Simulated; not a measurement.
# CH₄InN: inputs that go wrong

Aim: try 3 inputs for CH₄InN as typed, read how each ends, and find what has to change.

Computed with an electronic-structure code, Gaussian basis. Level: the settings change from run to run.

## 1. The relaxed structure

The geometry comes from an earlier relaxation with PBE0-D4 in a triple-zeta def2 set; it is a stationary point, not always the lowest conformer. In takes a core potential in def2 sets; no spin-orbit term is included.

7 atoms, charge 0, spin multiplicity 1.

Atoms are counted from 1 here; the program's logs count them from 0.

Bond lengths: C1–N2 1.260 Å, C1–H4 1.093 Å, C1–H5 1.091 Å, N2–In3 2.591 Å, N2–H6 1.018 Å, In3–H7 1.860 Å. Angles: N2–C1–H4 123.9°, N2–C1–H5 118.6°, H4–C1–H5 117.5°, C1–N2–In3 126.3°, C1–N2–H6 114.1°, In3–N2–H6 119.6°, N2–In3–H7 81.4°.

## 2. Input 1

File in.yaml:

```yaml
crystal:
  periodic: [false, false, false]
  atoms:
    - {symbol: C, position_ang: [-1.093436, 0.471451, -0.432988]}
    - {symbol: N, position_ang: [-0.145944, -0.027009, 0.231592]}
    - {symbol: In, position_ang: [2.235590, -0.546015, -0.647769]}
    - {symbol: H, position_ang: [-2.085684, 0.673629, -0.021618]}
    - {symbol: H, position_ang: [-0.922406, 0.718799, -1.481454]}
    - {symbol: H, position_ang: [-0.380199, -0.231202, 1.200991]}
    - {symbol: H, position_ang: [2.453280, -1.127553, 1.105345]}
basis:
  gaussian: {orbitals: def2-SVP, final_grid: {core_spheres: 5, valence_spheres: 4, degree: 11}}
hamiltonian: {xc: {name: HF}}
correlation: {method: mp2, frozen_orbitals: {C: 0}}
```

Run with:

```
> dft run in.yaml --threads 2 --pin off --events-out ev --progress --plain --max-ram 4352MiB
```

What it wrote:

```text
Functional definition: HF
  name "HF"
  cite "Fock, Z. Phys. 61, 126 (1930) doi:10.1007/BF01340294"
  parent pbe
  exchange = exact_x
  correlation = 0
Error: "frozen_orbitals" has no count for N
```

It took 0.05 s on 2 threads of Arm Neoverse V1, shared host.

**Diagnosis.** Refused before any calculation. Frozen orbitals are typed for one element alone, and the program wants a count for each. Cure: leave frozen_orbitals out, or give every element a count that its core really has.

## 3. Input 2

File in.yaml:

```yaml
crystal:
  periodic: [false, false, false]
  atoms:
    - {symbol: C, position_ang: [-0.656061, 0.330016, -0.259793]}
    - {symbol: N, position_ang: [-0.087566, -0.018906, 0.162114]}
    - {symbol: In, position_ang: [1.341354, -0.382211, -0.453438]}
    - {symbol: H, position_ang: [-1.459979, 0.471540, -0.012971]}
    - {symbol: H, position_ang: [-0.645685, 0.503159, -1.037018]}
    - {symbol: H, position_ang: [-0.228120, -0.161842, 0.840694]}
    - {symbol: H, position_ang: [1.471968, -0.789287, 0.773742]}
basis:
  gaussian: {orbitals: def2-TZVPD}
magnetization: {spin_polarized: true, initial_magnetization: 0}
hamiltonian: {xc: {name: B3LYP}, dispersion: d3bj, pseudopotentials: {relativity: none}}
output: {forces: true}
```

Same command.

What it wrote:

```text
Functional definition: B3LYP
  name "B3LYP"
  cite "Stephens, Devlin, Chabalowski & Frisch, J. Phys. Chem. 98, 11623 (1994) doi:10.1021/j100096a001"
  cite "Becke, Phys. Rev. A 38, 3098 (1988) doi:10.1103/PhysRevA.38.3098"
  cite "Lee, Yang & Parr, Phys. Rev. B 37, 785 (1988) doi:10.1103/PhysRevB.37.785"
  cite "Vosko, Wilk & Nusair, Can. J. Phys. 58, 1200 (1980) doi:10.1139/p80-159"
  parameter a0 = 0.2
  parameter ax = 0.72
  parameter ac = 0.81
  exchange = (1 - a0 - ax)*slater_x + ax*b88_x + a0*exact_x
  correlation = (1 - ac)*vwn_rpa_c + ac*lyp_c
1063 factors; their error is unknown
mean field evaluation 1: about -7656.0933 eV, gradient 1.3e2 eV
mean field evaluation 2: about -7167.0134 eV, gradient 2.6e2 eV
mean field evaluation 4: about -7721.5878 eV, gradient 2.2e1 eV
mean field evaluation 8: about -7723.0012 eV, gradient 1.7e-1 eV
mean field evaluation 16: about -7723.0253 eV, gradient 2.0e-3 eV
mean field -7723.02534609 eV, -283.8159466143 hartree, gradient 1.1e-5 eV, S^2 0.000000; 1 other end points of the search recorded, 0 dependent functions left out
the calculation of the forces begins
reference -7723.02558898 eV, -283.8159555403 hartree; 19, 19 occupied and 147, 147 virtual orbitals, 1063 factors
Total energy: -7723.25170334 eV, -283.8242650897 hartree
Atom 0 at    -0.656061     0.330016    -0.259793 Å, force  -115.052846    69.091670   -76.946048 eV/Å
Atom 1 at    -0.087566    -0.018906     0.162114 Å, force   107.911878   -61.704662    67.734644 eV/Å
Atom 2 at     1.341354    -0.382211    -0.453438 Å, force    25.806270    -3.071679   -23.207058 eV/Å
Atom 3 at    -1.459979     0.471540    -0.012971 Å, force   -16.941739     3.803447     5.411610 eV/Å
Atom 4 at    -0.645685     0.503159    -1.037018 Å, force     0.152433     6.433124   -24.990200 eV/Å
Atom 5 at    -0.228120    -0.161842     0.840694 Å, force    -5.473587    -9.077998    37.802777 eV/Å
Atom 6 at     1.471968    -0.789287     0.773742 Å, force     3.597591    -5.473902    14.194274 eV/Å
Dipole moment:    -1.114749     0.253565     0.599190 e Å
```

Run time: 13 s. Hardware: 2 threads of Arm Neoverse V1, shared host; peak memory 0.59 GiB.

What is wrong: The run converged, but a converged run isn't a right one. The geometry is squeezed well below its size. The shortest distance is 0.71 Å (N2–H6), against 1.02 Å in the relaxed molecule. Its energy is no property of the relaxed molecule. Fix: use the relaxed coordinates.

## 4. Input 3

File in.yaml:

```yaml
crystal:
  periodic: [false, false, false]
  atoms:
    - {symbol: C, position_ang: [-1.079392, 0.476252, -0.353338]}
    - {symbol: N, position_ang: [-0.036995, 0.023948, 0.246152]}
    - {symbol: In, position_ang: [2.258366, -0.485215, -0.654686]}
    - {symbol: H, position_ang: [-1.874358, 0.715229, -0.054479]}
    - {symbol: H, position_ang: [-0.881668, 0.897615, -1.519367]}
    - {symbol: H, position_ang: [-0.406051, -0.245754, 1.299662]}
    - {symbol: H, position_ang: [2.376925, -1.160515, 1.137518]}
basis:
  gaussian: {orbitals: "6-311G**"}
hamiltonian: {xc: {name: B2PLYP}}
output: {forces: true}
```

Launched as before.

What it wrote:

```text
Error: <dir> can't be read: No such file or directory (os error 2)
```

Wall time 0.05 s (2 threads of Arm Neoverse V1, shared host).

Diagnosis: Nothing was computed: the input was turned down at the start. The line that matters: «<dir> can't be read: No such file or directory (os error 2)» No basis of that name is known. What to do: name a listed orbital basis. Its coordinates are also moved off the relaxed structure.

## 5. Summary

| input | level | ended | cause | time |
| --- | --- | --- | --- | --- |
| 1 | MP2/def2-SVP | refused | frozen orbitals are typed for one element alone, and the program wants a count for each | 0.05 s |
| 2 | B3LYP/def2-TZVPD | converged | the geometry is squeezed well below its size | 13 s |
| 3 | B2PLYP/6-311G** | refused | no basis of that name is known | 0.05 s |

In words: 2 refused, 1 converged. A refusal costs next to no computing time. The dangerous case is the input that converges on a wrong geometry, charge, spin, basis or grid: often only a look at the input shows it.
